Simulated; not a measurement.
# ThGeO4 (I4_1/amd): seeking the equilibrium cell, part 2 of 3

Aim: the volume at which the pressure of ThGeO4 (I4_1/amd) vanishes.

DFT PBE, scalar-relativistic, plane waves, PAW. The steps go on from the part before.

## 4. Next volume, run 3

The input, input.yaml:

```yaml
crystal:
  lattice:
    - [-3.6741993305, 3.6741993305, 3.2779658982]
    - [3.6741993305, -3.6741993305, 3.2779658982]
    - [3.6741993305, 3.6741993305, -3.2779658982]
  atoms:
    - { symbol: Th, position: [0.0, 0.0, 0.0] }
    - { symbol: Th, position: [0.75, 0.25, 0.5] }
    - { symbol: Ge, position: [0.5, 0.5, 0.0] }
    - { symbol: Ge, position: [0.25, 0.75, 0.5] }
    - { symbol: O, position: [0.4990647736, 0.3194645134, 0.1796002601] }
    - { symbol: O, position: [0.0694645134, 0.3898642533, 0.3203997399] }
    - { symbol: O, position: [0.1398642533, 0.3194645134, 0.8203997399] }
    - { symbol: O, position: [0.0694645134, 0.7490647736, 0.6796002601] }
    - { symbol: O, position: [0.2509352264, 0.9305354866, 0.3203997399] }
    - { symbol: O, position: [0.6805354866, 0.5009352264, 0.8203997399] }
    - { symbol: O, position: [0.6101357467, 0.9305354866, 0.6796002601] }
    - { symbol: O, position: [0.6805354866, 0.8601357467, 0.1796002601] }
basis:
  ecutwfc: 420
  ecutrho_ratio: 4
kpoints:
  mp_grid: { grid: [4, 4, 4] }
hamiltonian:
  xc: pbe
scf:
  occupations: { method: gaussian, width: 0.05 }
output:
  forces: true
  stress: true
  eigenvalues: true
relax:
  f_tol: 0.04
  max_steps: 40
  cell: { stress_tol: 0.4, fix: [volume] }
```

The run is started by

```
$ dft run input.yaml --threads 4 --pin off --max-ram 10240MiB --backend cpu --events-out ev --progress --plain --runs-dir out
```

Output:

```text
Warning: RAYON_NUM_THREADS=4 ignored (pool sized by the plan → 4); use --threads N
Engine: dft, aarch64-unknown-linux-gnu
Pseudopotentials: kind: paw
Pseudopotential: Th, paw, valence charge 12, recommended cutoff 420 eV (normal), Th.paw
Pseudopotential: Ge, paw, valence charge 14, recommended cutoff 420 eV (normal), Ge.paw
Pseudopotential: O, paw, valence charge 6, recommended cutoff 420 eV (normal), O.paw
Functional definition: PBE
  parameter kappa = 0.804
  parameter beta = 0.06672455060314922
  exchange = pbe_x(kappa = kappa, mu = beta*pi^2/3)
  correlation = pbe_c(beta = beta)
Crystal: 12 atoms, lattice volume = 177.007 Å³
Basis set: ecut = 420 eV, 3491 PW (Γ), exchange–correlation on 90×90×90 points (8 copies of the dense FFT grid, shifted against one another)
Bands: 62, of which v1, the nominal top of the filled ones, is band 50 counted from 1 (49 counted from 0)
Symmetry: 16 space group operations
Space group: I41/amd (ITA 141), of the structure as read, at distance tolerance 5.6e-5 Å
k-points: 13 of 64
Non-local potential: Th, projectors of the file, l = 0: 3, l = 1: 2, l = 2: 2, l = 3: 3
Non-local potential: Ge, projectors of the file, l = 0: 2, l = 1: 2, l = 2: 3, l = 3: 1
Non-local potential: O, projectors of the file, l = 0: 2, l = 1: 2, l = 2: 1
PAW form: soft (Blöchl's): semilocal exchange-correlation on the pseudo side does not see the compensation charge
PAW one-centre angular grid: Th, 590 points (default); XC on 64 Gauss nodes
PAW one-centre angular grid: Ge, 590 points (default); XC on 64 Gauss nodes
PAW one-centre angular grid: O, 110 points (default); XC on 64 Gauss nodes
Initial density: superposition of atomic densities (neutral atoms: chi_scale 0, normalization atom), corrected by the library's trained network
Initial wavefunctions: pseudopotential atomic-orbital guess
Functional: x = pbe(κ = 0.804, μ = 0.2195149727645171), c = pbe(β = 0.06672455060314922)
SCF iter   1: F=—  HF=-39610.222786 eV  |F-HF|=—  |Δ(HF+E_count)|=         —  Δρ=2.88e-3  dr2=5.31e-3  ethr=1.77e-3  ⟨swp⟩=5.9  Hψ=3175  notcnv=0
preconditioner: auto → Resta (q_TF=auto, 2.481 Å⁻¹)  ε∞=3.9  [insulator: Δε(μ)=3.968 eV  Ē_g=16.025 eV  σ=0.050 eV  W_gap=1.00  n_scr=46 (ndim 8)  ℏωp=27.3 eV  f_vac=0.086  D(μ)=0.00/eV (n_scr^D=0)  ε∞_Penn≈3.9]
SCF iter   2: F=—  HF=-39610.229445 eV  |F-HF|=—  |Δ(HF+E_count)|=   6.66e-3  Δρ=1.55e-3  dr2=1.13e-3  ethr=5.31e-6  ⟨swp⟩=2.0  Hψ=1608  notcnv=0
SCF iter   3: F=—  HF=-39610.232207 eV  |F-HF|=—  |Δ(HF+E_count)|=   2.76e-3  Δρ=6.10e-4  dr2=3.25e-4  ethr=1.13e-6  ⟨swp⟩=2.0  Hψ=1217  notcnv=0
SCF iter   4: F=—  HF=-39610.232559 eV  |F-HF|=—  |Δ(HF+E_count)|=   3.51e-4  Δρ=8.18e-5  dr2=6.68e-6  ethr=3.25e-7  ⟨swp⟩=2.0  Hψ=1209  notcnv=0
SCF iter   5: F=—  HF=-39610.232693 eV  |F-HF|=—  |Δ(HF+E_count)|=   1.34e-4  Δρ=2.90e-5  dr2=1.00e-6  ethr=6.68e-9  ⟨swp⟩=2.0  Hψ=1358  notcnv=0
SCF iter   6: F=—  HF=-39610.232695 eV  |F-HF|=—  |Δ(HF+E_count)|=   1.64e-6  Δρ=9.04e-6  dr2=1.08e-7  ethr=1.00e-9  ⟨swp⟩=2.0  Hψ=1352  notcnv=0
SCF iter   7: F=-39610.232695 eV  HF=-39610.232695 eV  |F-HF|=3.49e-8  |Δ(HF+E_count)|=   9.61e-8  Δρ=3.47e-6  dr2=1.66e-8  ethr=1.00e-10  ⟨swp⟩=9.4  Hψ=3267  notcnv=0
SCF 1 converged in 7 iterations: F = -39610.232695 eV  dr2 = 1.66e-8
relax step   1: F+E_penalty+E_count = -39610.23269473 eV  Δ(F+E_penalty+E_count) = +0.000e0 eV  max|allowed force component| = 2.867e-1 eV/Å  Δτ_max = 0.0000 Å  P = +0.323 GPa  Ω = 177.007 Å³  fix = [volume]  reactions: volume +0.323 GPa  (7 SCF iters, dr2 threshold 1.00e-7 eV, accepted)
[... 11 lines left out ...]
relax step   2: F+E_penalty+E_count = -39610.25259067 eV  Δ(F+E_penalty+E_count) = -1.990e-2 eV  max|allowed force component| = 1.242e-1 eV/Å  Δτ_max = 0.0142 Å  P = -0.471 GPa  Ω = 177.007 Å³  energy of the carried Pulay correction = -9.994e-17 eV  fix = [volume]  reactions: volume -0.471 GPa  (5 SCF iters, dr2 threshold 1.20e-6 eV, accepted)
[... 8 lines left out ...]
relax step   3: F+E_penalty+E_count = -39610.25443574 eV  Δ(F+E_penalty+E_count) = -1.845e-3 eV  max|allowed force component| = 5.921e-2 eV/Å  Δτ_max = 0.0070 Å  P = -0.737 GPa  Ω = 177.007 Å³  energy of the carried Pulay correction = -9.994e-17 eV  fix = [volume]  reactions: volume -0.737 GPa  (5 SCF iters, dr2 threshold 9.64e-7 eV, accepted)
[... 7 lines left out ...]
relax step   4: F+E_penalty+E_count = -39610.25524333 eV  Δ(F+E_penalty+E_count) = -8.076e-4 eV  max|allowed force component| = 5.305e-4 eV/Å  Δτ_max = 0.0022 Å  P = -0.677 GPa  Ω = 177.007 Å³  fix = [volume]  reactions: volume -0.677 GPa  (4 SCF iters, dr2 threshold 2.19e-7 eV, accepted)
[... 8 lines left out ...]
relax step   5: F+E_penalty+E_count = -39610.25497380 eV  Δ(F+E_penalty+E_count) = +2.695e-4 eV  max|allowed force component| = 5.350e-4 eV/Å  Δτ_max = 0.0000 Å  P = -0.676 GPa  Ω = 177.007 Å³  fix = [volume]  reactions: volume -0.676 GPa  stress off target by 1.25e-2 GPa on what of the cell is left free  SCF on the basis re-selected at this cell (its energy is not comparable with the rows above)  (4 SCF iters)
basis re-selected at this cell: Δ(F+E_penalty+E_count) = +2.695e-4 eV, ΔP = +0.001 GPa vs the last step (what re-selecting the basis moved, of the pressure what is left beyond the Pulay correction that the steps carried, after the strain that the cell walked since its last selection, with what the two solves' SCF thresholds leave and, on support functions, any second-order correction that the steps lacked; it is no measure of the basis error at this ecutwfc). This SCF's stress stands 1.25e-2 GPa from its target on what of the cell is left free (relax.cell.stress_tol is 4.00e-1 GPa) and its largest allowed force component is 5.35e-4 eV/Å (relax.f_tol is 4.00e-2 eV/Å): within both
SCF converged after 4 iterations
Free energy (F): -39610.254974 eV
Harris-Foulkes:  -39610.254974 eV  (|F-HF|=2.00e-8)
Internal energy: -39610.254974 eV  (E = F + TS)
E sigma→0 (E₀):  -39610.254974 eV
Fermi energy:    9.281518 eV
--- Per-component energies (eV) ---
  E_band       = -419.043722
  E_kinetic    = 2078.482398
  E_local      = -9273.192269  (includes V_loc(G=0)·N_el)
  E_nonlocal   = 1548.499822
  E_hartree    = 3743.854685
  E_xc         = -1519.809923
  E_vxc        = -1238.055757  (∫ρ·V_xc dr)
  E_paw        = -29412.013593  (= ΣΔE_a)
  E_vpaw       = -1022.506866  (= ΣTr[D̂ρ^β])
  E_aug_tail   = 0.019842  (compensation charges beyond the density's cutoff)
  E_ewald      = -6776.095936
  E_smearing   = -0.000000  (= −TS)
  E_closure    = 0.000000  (closes the sum)
  Σ components = -39610.254974   (vs F -39610.254974, Δ=0.00e0)
--- Forces (eV/Å), atoms counted from 1 ---
  atom   1  Th    -0.00000000     0.00000000     0.00000000
  atom   2  Th     0.00000000     0.00000000     0.00000000
  atom   3  Ge     0.00000000     0.00000000     0.00000000
  atom   4  Ge     0.00000000    -0.00000000     0.00000000
  atom   5  O      0.00000000    -0.00002762     0.00053503
  atom   6  O      0.00002762     0.00000000     0.00053503
  atom   7  O     -0.00000000     0.00002762     0.00053503
  atom   8  O     -0.00002762     0.00000000     0.00053503
  atom   9  O     -0.00000000     0.00002762    -0.00053503
  atom  10  O      0.00002762     0.00000000    -0.00053503
  atom  11  O      0.00000000    -0.00002762    -0.00053503
  atom  12  O     -0.00002762     0.00000000    -0.00053503
  max |Σ_I F_I| component: 5.53e-18 eV/Å
--- Stress (GPa, compression-positive) ---
       -0.681876       0.000000       0.000000
        0.000000      -0.681876       0.000000
        0.000000       0.000000      -0.663191
  P = ⅓ Tr σ = -0.6756 GPa (-6.756 kbar)
--- Band table (eV; the first three rows and the last of 13) ---
  k-point 0: bands = ["-29.2520", "-29.1945", "-15.9077", "-15.9077", "-15.9064", "-15.9064", "-15.8571", "-15.8568", "-15.6931", "-15.6910", "-15.6849", "-15.6836", "-10.3767", "-10.1978", "-10.1606", "-10.1606", "-10.0592", "-9.7156", "-9.0540", "-9.0540", "-6.8479", "-6.7754", "-6.7754", "-5.7306", "-5.6505", "-5.6505", "0.3133", "1.1248", "2.7080", "3.3532", "3.5107", "3.5107", "4.5870", "4.6410", "4.7557", "4.7557", "5.0933", "5.9074", "5.9074", "6.2222", "6.2222", "6.2704", "6.5914", "6.5914", "6.7411", "6.9115", "6.9794", "7.2005", "7.2005", "7.2072", "11.2138", "12.5959", "12.6186", "12.8689", "12.9397", "12.9397", "13.0009", "13.0009", "13.1803", "13.1951", "13.2567", "13.2567"]
[... 3 lines left out ...]
--- Relaxed structure (4 steps of the walk, 4 accepted, 1 SCFs on fresh bases) ---
  F+E_penalty+E_count = -39610.25497380 eV   max|allowed force component| = 5.350e-4 eV/Å   (the final SCF, on the basis selected at the relaxed cell)
  cell:  # Å, volume = 177.0068 Å³
    - [-3.661266331390264, 3.661266331390264, 3.3011648692784195]
    - [3.661266331390264, -3.661266331390264, 3.3011648692784195]
    - [3.661266331390264, 3.661266331390264, -3.3011648692784195]
  atoms:
    - { symbol: Th, position: [-7.125816868165747e-20, -5.650390421530941e-20, -1.475426446634941e-20] }
    - { symbol: Th, position: [0.7499999999999999, 0.25, 0.49999999999999994] }
    - { symbol: Ge, position: [0.49999999999999994, 0.49999999999999994, -1.475426446634735e-20] }
    - { symbol: Ge, position: [0.25, 0.7499999999999999, 0.49999999999999994] }
    - { symbol: O, position: [0.5025119191933982, 0.3207235372520076, 0.18178838194139055] }
    - { symbol: O, position: [0.07072353725200765, 0.38893515531061706, 0.3182116180586094] }
    - { symbol: O, position: [0.13893515531061712, 0.32072353725200764, 0.8182116180586094] }
    - { symbol: O, position: [0.07072353725200776, 0.752511919193398, 0.6817883819413902] }
    - { symbol: O, position: [0.24748808080660187, 0.9292764627479922, 0.3182116180586094] }
    - { symbol: O, position: [0.679276462747992, 0.4974880808066017, 0.8182116180586094] }
    - { symbol: O, position: [0.611064844689383, 0.9292764627479924, 0.6817883819413904] }
    - { symbol: O, position: [0.6792764627479921, 0.8610648446893827, 0.18178838194139052] }
```

Wall time 15 s (4 threads of Arm Neoverse V1, shared host); peak memory 0.69 GiB.

How the relaxation went:

| step | energy from step 1 (meV/atom) | largest force component (eV/Å) | pressure (GPa) | volume (Å³/atom) |
| --- | --- | --- | --- | --- |
| 1 | 0.0 | 0.287 | 0.32 | 14.751 |
| 2 | -1.7 | 0.124 | -0.47 | 14.751 |
| 3 | -1.8 | 0.059 | -0.74 | 14.751 |
| 4 | -1.9 | 0.001 | -0.68 | 14.751 |
| 5 | -1.9 | 0.001 | -0.68 | 14.751 |

Step 1 is the start. Step 5 repeats the geometry before it on a plane-wave basis chosen anew for the final cell, which leaves the energy as it was. The run keeps the 16 symmetry operations that it found, so it can't reach a distortion that breaks them.

In short: volume 14.751 Å³/atom, pressure -0.68 GPa, mesh gap 3.86 eV.

## 5. Next volume, run 4

The input, input.yaml:

```yaml
crystal:
  lattice:
    - [-3.6555840003, 3.6555840003, 3.2960414202]
    - [3.6555840003, -3.6555840003, 3.2960414202]
    - [3.6555840003, 3.6555840003, -3.2960414202]
  atoms:
    - { symbol: Th, position: [0.0, 0.0, 0.0] }
    - { symbol: Th, position: [0.75, 0.25, 0.5] }
    - { symbol: Ge, position: [0.5, 0.5, 0.0] }
    - { symbol: Ge, position: [0.25, 0.75, 0.5] }
    - { symbol: O, position: [0.5025119192, 0.3207235373, 0.1817883819] }
    - { symbol: O, position: [0.0707235373, 0.3889351553, 0.3182116181] }
    - { symbol: O, position: [0.1389351553, 0.3207235373, 0.8182116181] }
    - { symbol: O, position: [0.0707235373, 0.7525119192, 0.6817883819] }
    - { symbol: O, position: [0.2474880808, 0.9292764627, 0.3182116181] }
    - { symbol: O, position: [0.6792764627, 0.4974880808, 0.8182116181] }
    - { symbol: O, position: [0.6110648447, 0.9292764627, 0.6817883819] }
    - { symbol: O, position: [0.6792764627, 0.8610648447, 0.1817883819] }
basis:
  ecutwfc: 420
  ecutrho_ratio: 4
kpoints:
  mp_grid: { grid: [4, 4, 4] }
hamiltonian:
  xc: pbe
scf:
  occupations: { method: gaussian, width: 0.05 }
output:
  forces: true
  stress: true
  eigenvalues: true
relax:
  f_tol: 0.01
  max_steps: 40
  cell: { stress_tol: 0.1, fix: [volume] }
```

The run is started by

```
$ dft run input.yaml --threads 4 --pin off --max-ram 10240MiB --backend cpu --events-out ev --progress --plain --runs-dir out
```

Output:

```text
Warning: RAYON_NUM_THREADS=4 ignored (pool sized by the plan → 4); use --threads N
[... 10 set-up lines as earlier in the session ...]
Crystal: 12 atoms, lattice volume = 176.184 Å³
Basis set: ecut = 420 eV, 3443 PW (Γ), exchange–correlation on 90×90×90 points (8 copies of the dense FFT grid, shifted against one another)
Bands: 62, of which v1, the nominal top of the filled ones, is band 50 counted from 1 (49 counted from 0)
[... 2 set-up lines as earlier in the session ...]
k-points: 13 of 64
[... 10 set-up lines as earlier in the session ...]
SCF iter   1: F=—  HF=-39610.247140 eV  |F-HF|=—  |Δ(HF+E_count)|=         —  Δρ=2.84e-3  dr2=5.29e-3  ethr=1.77e-3  ⟨swp⟩=5.8  Hψ=3163  notcnv=0  defer=2
preconditioner: auto → Resta (q_TF=auto, 2.483 Å⁻¹)  ε∞=3.9  [insulator: Δε(μ)=3.900 eV  Ē_g=16.052 eV  σ=0.050 eV  W_gap=1.00  n_scr=46 (ndim 8)  ℏωp=27.4 eV  f_vac=0.082  D(μ)=0.00/eV (n_scr^D=0)  ε∞_Penn≈3.9]
SCF iter   2: F=—  HF=-39610.252967 eV  |F-HF|=—  |Δ(HF+E_count)|=   5.83e-3  Δρ=1.52e-3  dr2=1.10e-3  ethr=5.29e-6  ⟨swp⟩=2.0  Hψ=1601  notcnv=0  defer=3
SCF iter   3: F=—  HF=-39610.255732 eV  |F-HF|=—  |Δ(HF+E_count)|=   2.77e-3  Δρ=5.92e-4  dr2=3.35e-4  ethr=1.10e-6  ⟨swp⟩=2.0  Hψ=1232  notcnv=0  defer=3
SCF iter   4: F=—  HF=-39610.255997 eV  |F-HF|=—  |Δ(HF+E_count)|=   2.65e-4  Δρ=8.66e-5  dr2=7.46e-6  ethr=3.35e-7  ⟨swp⟩=2.1  Hψ=1176  notcnv=0  defer=3
SCF iter   5: F=—  HF=-39610.256141 eV  |F-HF|=—  |Δ(HF+E_count)|=   1.44e-4  Δρ=2.87e-5  dr2=1.02e-6  ethr=7.46e-9  ⟨swp⟩=2.0  Hψ=1378  notcnv=0  defer=3
SCF iter   6: F=—  HF=-39610.256143 eV  |F-HF|=—  |Δ(HF+E_count)|=   1.69e-6  Δρ=1.05e-5  dr2=1.57e-7  ethr=1.02e-9  ⟨swp⟩=2.0  Hψ=1364  notcnv=0  defer=3
SCF iter   7: F=-39610.256143 eV  HF=-39610.256143 eV  |F-HF|=4.13e-8  |Δ(HF+E_count)|=   1.83e-7  Δρ=3.81e-6  dr2=2.20e-8  ethr=1.00e-10  ⟨swp⟩=9.9  Hψ=3357  notcnv=0
SCF 1 converged in 7 iterations: F = -39610.256143 eV  dr2 = 2.20e-8
relax step   1: F+E_penalty+E_count = -39610.25614275 eV  Δ(F+E_penalty+E_count) = +0.000e0 eV  max|allowed force component| = 3.045e-2 eV/Å  Δτ_max = 0.0000 Å  P = +0.107 GPa  Ω = 176.184 Å³  fix = [volume]  reactions: volume +0.107 GPa  (7 SCF iters, dr2 threshold 1.00e-7 eV, accepted)
[... 11 lines left out ...]
relax step   2: F+E_penalty+E_count = -39610.25641071 eV  Δ(F+E_penalty+E_count) = -2.680e-4 eV  max|allowed force component| = 1.448e-2 eV/Å  Δτ_max = 0.0017 Å  P = +0.023 GPa  Ω = 176.184 Å³  fix = [volume]  reactions: volume +0.023 GPa  (5 SCF iters, dr2 threshold 6.79e-8 eV, accepted)
[... 8 lines left out ...]
relax step   3: F+E_penalty+E_count = -39610.25644245 eV  Δ(F+E_penalty+E_count) = -3.173e-5 eV  max|allowed force component| = 6.798e-3 eV/Å  Δτ_max = 0.0008 Å  P = -0.005 GPa  Ω = 176.184 Å³  energy of the carried Pulay correction = +3.007e-14 eV  fix = [volume]  reactions: volume -0.005 GPa  (5 SCF iters, dr2 threshold 1.31e-8 eV, accepted)
[... 8 lines left out ...]
relax step   4: F+E_penalty+E_count = -39610.25616848 eV  Δ(F+E_penalty+E_count) = +2.740e-4 eV  max|allowed force component| = 6.770e-3 eV/Å  Δτ_max = 0.0000 Å  P = -0.005 GPa  Ω = 176.184 Å³  fix = [volume]  reactions: volume -0.005 GPa  stress off target by 1.94e-2 GPa on what of the cell is left free  SCF on the basis re-selected at this cell (its energy is not comparable with the rows above)  (4 SCF iters)
basis re-selected at this cell: Δ(F+E_penalty+E_count) = +2.740e-4 eV, ΔP = -0.000 GPa vs the last step (what re-selecting the basis moved, of the pressure what is left beyond the Pulay correction that the steps carried, after the strain that the cell walked since its last selection, with what the two solves' SCF thresholds leave and, on support functions, any second-order correction that the steps lacked; it is no measure of the basis error at this ecutwfc). This SCF's stress stands 1.94e-2 GPa from its target on what of the cell is left free (relax.cell.stress_tol is 1.00e-1 GPa) and its largest allowed force component is 6.77e-3 eV/Å (relax.f_tol is 1.00e-2 eV/Å): within both
SCF converged after 4 iterations
Free energy (F): -39610.256168 eV
Harris-Foulkes:  -39610.256168 eV  (|F-HF|=2.33e-10)
Internal energy: -39610.256168 eV  (E = F + TS)
E sigma→0 (E₀):  -39610.256168 eV
Fermi energy:    9.356810 eV
--- Per-component energies (eV) ---
  E_band       = -413.171572
  E_kinetic    = 2079.635636
  E_local      = -9252.519183  (includes V_loc(G=0)·N_el)
  E_nonlocal   = 1548.712989
  E_hartree    = 3736.075161
  E_xc         = -1520.139639
  E_vxc        = -1238.500050  (∫ρ·V_xc dr)
  E_paw        = -29412.163215  (= ΣΔE_a)
  E_vpaw       = -1022.671477  (= ΣTr[D̂ρ^β])
  E_aug_tail   = 0.019869  (compensation charges beyond the density's cutoff)
  E_ewald      = -6789.877786
  E_smearing   = -0.000000  (= −TS)
  E_closure    = -0.000000  (closes the sum)
  Σ components = -39610.256168   (vs F -39610.256168, Δ=0.00e0)
--- Forces (eV/Å), atoms counted from 1 ---
  atom   1  Th    -0.00000000    -0.00000000     0.00000000
  atom   2  Th     0.00000000     0.00000000    -0.00000000
  atom   3  Ge    -0.00000000     0.00000000     0.00000000
  atom   4  Ge     0.00000000     0.00000000    -0.00000000
  atom   5  O     -0.00000000    -0.00676962     0.00502268
  atom   6  O      0.00676962     0.00000000     0.00502268
  atom   7  O     -0.00000000     0.00676962     0.00502268
  atom   8  O     -0.00676962    -0.00000000     0.00502268
  atom   9  O      0.00000000     0.00676962    -0.00502268
  atom  10  O      0.00676962     0.00000000    -0.00502268
  atom  11  O      0.00000000    -0.00676962    -0.00502268
  atom  12  O     -0.00676962    -0.00000000    -0.00502268
  max |Σ_I F_I| component: 5.20e-18 eV/Å
--- Stress (GPa, compression-positive) ---
        0.004430       0.000000       0.000000
        0.000000       0.004430      -0.000000
        0.000000      -0.000000      -0.024643
  P = ⅓ Tr σ = -0.0053 GPa (-0.053 kbar)
--- Band table (eV; the first three rows and the last of 13) ---
  k-point 0: bands = ["-29.1600", "-29.1009", "-15.8479", "-15.8479", "-15.8465", "-15.8465", "-15.7965", "-15.7961", "-15.6304", "-15.6283", "-15.6227", "-15.6213", "-10.3345", "-10.1482", "-10.1191", "-10.1191", "-10.0154", "-9.6580", "-9.0144", "-9.0144", "-6.7793", "-6.6827", "-6.6827", "-5.6421", "-5.5592", "-5.5592", "0.3624", "1.1748", "2.7524", "3.3935", "3.5578", "3.5578", "4.6377", "4.6765", "4.8110", "4.8110", "5.1481", "5.9677", "5.9677", "6.2733", "6.2733", "6.3281", "6.6448", "6.6448", "6.7928", "6.9624", "7.0373", "7.2641", "7.2657", "7.2657", "11.2949", "12.6835", "12.7071", "12.9603", "13.0343", "13.0343", "13.0931", "13.0931", "13.2782", "13.2963", "13.3586", "13.3586"]
[... 3 lines left out ...]
--- Relaxed structure (3 steps of the walk, 3 accepted, 1 SCFs on fresh bases) ---
  F+E_penalty+E_count = -39610.25616848 eV   max|allowed force component| = 6.770e-3 eV/Å   (the final SCF, on the basis selected at the relaxed cell)
  cell:  # Å, volume = 176.1839 Å³
    - [-3.65402359788356, 3.65402359788356, 3.2988570829979795]
    - [3.65402359788356, -3.65402359788356, 3.2988570829979795]
    - [3.65402359788356, 3.65402359788356, -3.2988570829979795]
  atoms:
    - { symbol: Th, position: [-1.180734133016111e-20, 3.0220562763024654e-21, -7.414698803231728e-21] }
    - { symbol: Th, position: [0.75, 0.24999999999999997, 0.4999999999999999] }
    - { symbol: Ge, position: [0.5, 0.5, -7.414698803231794e-21] }
    - { symbol: Ge, position: [0.24999999999999997, 0.75, 0.4999999999999999] }
    - { symbol: O, position: [0.5029298955942363, 0.32086762142150826, 0.182062274172728] }
    - { symbol: O, position: [0.07086762142150825, 0.3888053472487802, 0.3179377258272719] }
    - { symbol: O, position: [0.13880534724878021, 0.32086762142150826, 0.8179377258272719] }
    - { symbol: O, position: [0.07086762142150818, 0.7529298955942362, 0.682062274172728] }
    - { symbol: O, position: [0.2470701044057638, 0.9291323785784916, 0.317937725827272] }
    - { symbol: O, position: [0.6791323785784917, 0.4970701044057637, 0.8179377258272719] }
    - { symbol: O, position: [0.6111946527512196, 0.9291323785784915, 0.6820622741727279] }
    - { symbol: O, position: [0.6791323785784918, 0.8611946527512199, 0.182062274172728] }
```

Run time: 12 s. Hardware: 4 threads of Arm Neoverse V1, shared host; peak memory 0.68 GiB.

How the relaxation went:

| step | energy from step 1 (meV/atom) | largest force component (eV/Å) | pressure (GPa) | volume (Å³/atom) |
| --- | --- | --- | --- | --- |
| 1 | 0.0 | 0.030 | 0.11 | 14.682 |
| 2 | 0.0 | 0.014 | 0.02 | 14.682 |
| 3 | 0.0 | 0.007 | -0.01 | 14.682 |
| 4 | 0.0 | 0.007 | -0.01 | 14.682 |

Step 1 is the start. Step 4 repeats the geometry before it on a plane-wave basis chosen anew for the final cell, which leaves the energy as it was.

This gives: volume 14.682 Å³/atom, pressure -0.01 GPa, mesh gap 3.88 eV.

(Part 2 of 3 ends here.)
